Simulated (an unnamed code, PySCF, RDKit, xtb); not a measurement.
# CaBr: a search for the lowest isomer, part 2 of 2

Task: start from the formula CaBr (odd number of electrons), draw up candidate structures, narrow them down in stages, and characterise the one that lies lowest at 200 K.

xtb, the unnamed code and PySCF; isolated molecules.

## (14) The cation at the same geometry (PBE0/def2-TZVPD)

Contents of input.yaml:

```yaml
crystal:
  periodic: [false, false, false]
  atoms:
    - {symbol: Br, position_ang: [0.000000, 0.000000, -1.306265]}
    - {symbol: Ca, position_ang: [0.000000, 0.000000, 1.306265]}
basis:
  gaussian:
    orbitals: def2-TZVPD
total_charge: 1
hamiltonian:
  xc: pbe0
```

Started as:

```sh
$ dft run input.yaml --threads 1 --pin off --max-ram 2610MiB --events-out events.jsonl --progress --plain --runs-dir runs
```

Standard output:

```text
Warning: RAYON_NUM_THREADS=1 ignored (pool sized by the plan → 1); use --threads N
Functional definition: PBE0
  name "PBE0"
  parameter a = 0.25
  parameter kappa = 0.804
  parameter beta = 0.06672455060314922
  exchange = (1 - a)*pbe_x(kappa = kappa, mu = beta*pi^2/3) + a*exact_x
  correlation = pbe_c(beta = beta)
871 factors; their error is unknown
mean field evaluation 1: about -88461.1909 eV, gradient 4.2e1 eV
mean field evaluation 2: about -88373.3980 eV, gradient 1.8e2 eV
mean field evaluation 4: about -88466.5916 eV, gradient 7.4e0 eV
mean field evaluation 8: about -88467.1383 eV, gradient 3.7e-1 eV
mean field evaluation 16: about -88467.1384 eV, gradient 3.4e-5 eV
mean field -88467.13838770 eV, -3251.1073705678 hartree, gradient 3.4e-5 eV, S^2 0.000000; 0 other end points of the search recorded, 0 dependent functions left out
reference -88467.13841217 eV, -3251.1073714671 hartree; 27, 27 occupied and 66, 66 virtual orbitals, 871 factors
Total energy: -88467.13841217 eV, -3251.1073714671 hartree
```

Wall time 9.1 s (1 thread of AMD EPYC (Zen 3), shared host).

Difference from the parent: 6.08 eV. Only this spin of the product was run; a higher spin can lie lower.

## (15) The anion at the same geometry (PBE0/def2-TZVPD)

input.yaml: that of step 14 with these lines changed.

```diff
@@ -8,3 +8,5 @@
     orbitals: def2-TZVPD
-total_charge: 1
+total_charge: -1
+scf:
+  lower_state_search: off
 hamiltonian:
```

Started as:

```sh
$ dft run input.yaml --threads 1 --pin off --max-ram 2610MiB --events-out events.jsonl --progress --plain --runs-dir runs
```

Standard output, shortened:

```text
Warning: RAYON_NUM_THREADS=1 ignored (pool sized by the plan → 1); use --threads N
Functional definition: PBE0
  name "PBE0"
[...]
871 factors; their error is unknown
[...]
mean field -88474.33559937 eV, -3251.3718632183 hartree, gradient 2.7e-6 eV, S^2 0.000000; 0 other end points of the search recorded, 0 dependent functions left out
reference -88474.33562166 eV, -3251.3718640376 hartree; 28, 28 occupied and 65, 65 virtual orbitals, 871 factors
Total energy: -88474.33562166 eV, -3251.3718640376 hartree
Checks for a lower state left out: stability, starts, cluster_reference, orbital_swaps, neighbouring_geometries, increment
```

It took 5.4 s on 1 thread of AMD EPYC (Zen 3), shared host.

Parent less the species with the added electron: 1.12 eV.

## (16) Polarisability (PBE0/def2-SVPD)

Contents of run.py:

```python
import numpy
from pyscf import gto, dft
from pyscf.prop.polarizability import uks

system = gto.M(
    atom=[
    ('Br', (0.000000, 0.000000, -1.306265)),
    ('Ca', (0.000000, 0.000000, 1.306265)),
],
    spin=1,
    max_memory=1860,
    basis='def2-svpd',
    verbose=3,
)

mf = dft.UKS(system)
mf.xc = 'pbe0'
mf = mf.density_fit(auxbasis='def2-universal-jkfit')
mf.grids.level = 3
mf.max_cycle = 100
mf.kernel()
if not mf.converged:
    mf = mf.newton().run(mf.mo_coeff, mf.mo_occ)

energy = mf.e_tot
print('E = %.10f Eh' % energy)
pol = uks.Polarizability(mf)
alpha = pol.polarizability()
print('isotropic polarizability %.4f bohr^3' % (numpy.trace(alpha) / 3))
alpha_w = pol.polarizability_with_freq(freq=0.0773)
```

Started as:

```sh
$ OMP_NUM_THREADS=1 python run.py
```

Standard output:

```text
WARN: HOMO -0.139909122341174 >= LUMO -0.139909122341174

converged SCF energy = -3250.93746344804  <S^2> = 0.75020897  2S+1 = 2.000209
E = -3250.9374634480 Eh
isotropic polarizability 152.2202 bohr^3
```

## (17) The quartet at the same geometry (PBE0/def2-TZVPD)

Contents of input.yaml:

```yaml
basis:
  gaussian:
    orbitals: def2-TZVPD
crystal:
  periodic: [false, false, false]
  atoms:
    - {symbol: Br, position_ang: [0.000000, 0.000000, -1.306265]}
    - {symbol: Ca, position_ang: [0.000000, 0.000000, 1.306265]}
magnetization:
  spin_polarized: true
  initial_magnetization: 3
hamiltonian:
  xc: {name: PBE0}
```

Started as:

```sh
$ dft run input.yaml --threads 1 --pin off --max-ram 2610MiB --events-out events.jsonl --progress --plain --runs-dir runs
```

Standard output, shortened:

```text
Warning: RAYON_NUM_THREADS=1 ignored (pool sized by the plan → 1); use --threads N
Functional definition: PBE0
  name "PBE0"
[...]
744 factors; integrals over basis functions are off by at most 9.2e-4 eV
[...]
mean field -88467.35840651 eV, -3251.1154561099 hartree, gradient 2.0e-6 eV, S^2 3.753392; 19 other end points of the search recorded, 0 dependent functions left out
reference -88467.35843655 eV, -3251.1154572139 hartree; 29, 26 occupied and 64, 67 virtual orbitals, 744 factors
Total energy: -88467.35843655 eV, -3251.1154572139 hartree
```

Wall time 3.8 min (1 thread of AMD EPYC (Zen 3), shared host).

It lies 5.86 eV above the doublet.

## (18) Stability of the SCF solution (PBE0/def2-SVP)

Contents of calc.py:

```python
from pyscf import gto, dft

molecule = gto.Mole()
molecule.atom = 'Br 0.000000 0.000000 -1.306265; Ca 0.000000 0.000000 1.306265'
molecule.max_memory = 1860
molecule.charge = 0
molecule.spin = 1
molecule.basis = 'def2-svp'
molecule.verbose = 3
molecule.build()

mf = dft.UKS(molecule)
mf.xc = 'pbe0'
mf = mf.density_fit(auxbasis='def2-universal-jkfit')
mf.max_cycle = 100
mf.grids.level = 3
mf.kernel()
if not mf.converged:
    mf = mf.newton().run(mf.mo_coeff, mf.mo_occ)

e_final = mf.e_tot
print('E = %.10f Eh' % e_final)
mo_i, mo_e, stable_i, stable_e = mf.stability(internal=True, external=True, return_status=True)
print('stable: internal', stable_i, 'external', stable_e)
```

Started as:

```sh
$ OMP_NUM_THREADS=1 python calc.py
```

Standard output:

```text
WARN: HOMO -0.139516862188304 >= LUMO -0.139516862188304

converged SCF energy = -3250.93212207445  <S^2> = 0.75023883  2S+1 = 2.0002388
E = -3250.9321220744 Eh
<class 'pyscf.df.df_jk.DFUKS'> wavefunction is stable in the internal stability analysis
<class 'pyscf.df.df_jk.DFUKS'> wavefunction is stable in the real -> complex stability analysis
<class 'pyscf.df.df_jk.DFUKS'> wavefunction has an UHF/UKS -> GHF/GKS instability
stable: internal True external False
```

The stability test raises a flag; for an open shell a flag towards a general spinor solution can be the free rotation of the spin.

## (19) Outcome

This closing draws on all 2 parts.

```
                                                        quantity                                                                  value
                                          lowest structure found                                                 [Ca][Br], doublet, C∞v
                                                          funnel  3 starts, 1 minima at GFN2-xTB, 1 screening runs, 1 relaxed, 1 ranked
harmonic wavenumbers, lowest and highest (B3LYP-D3(BJ)/6-311G**)                                                       280 and 280 cm⁻¹
                             rotational constants, same geometry                                                           0.09254 cm⁻¹
                                 dipole moment (PBE0/def2-TZVPD)                                                                 4.21 D
            HOMO energy (highest over α and β) (PBE0/def2-TZVPD)                                                               -4.53 eV
             LUMO energy (lowest over α and β) (PBE0/def2-TZVPD)                                                               -2.27 eV
                      lowest excitation (TD-CAM-B3LYP/def2-SVPD)                                                    1.89 eV (f = 0.133)
              vertical ionisation energy (to the singlet cation)                                                                6.08 eV
                                      vertical electron affinity                                                                1.12 eV
                                   vertical quartet less doublet                                                               +5.86 eV
```

**Reading.** `[Ca][Br]` comes out lowest. Measured dipole moment: 4.36 D (Liu, Meijer, Perez-Rios, Phys. Chem. Chem. Phys. 22 (2020) 24191); the calculated dipole moment, 4.21 D, differs by -0.15 D. The stability test raises a flag; for an open shell a flag towards a general spinor solution can be the free rotation of the spin. Two atoms have one connectivity; only another electronic state could lie lower.
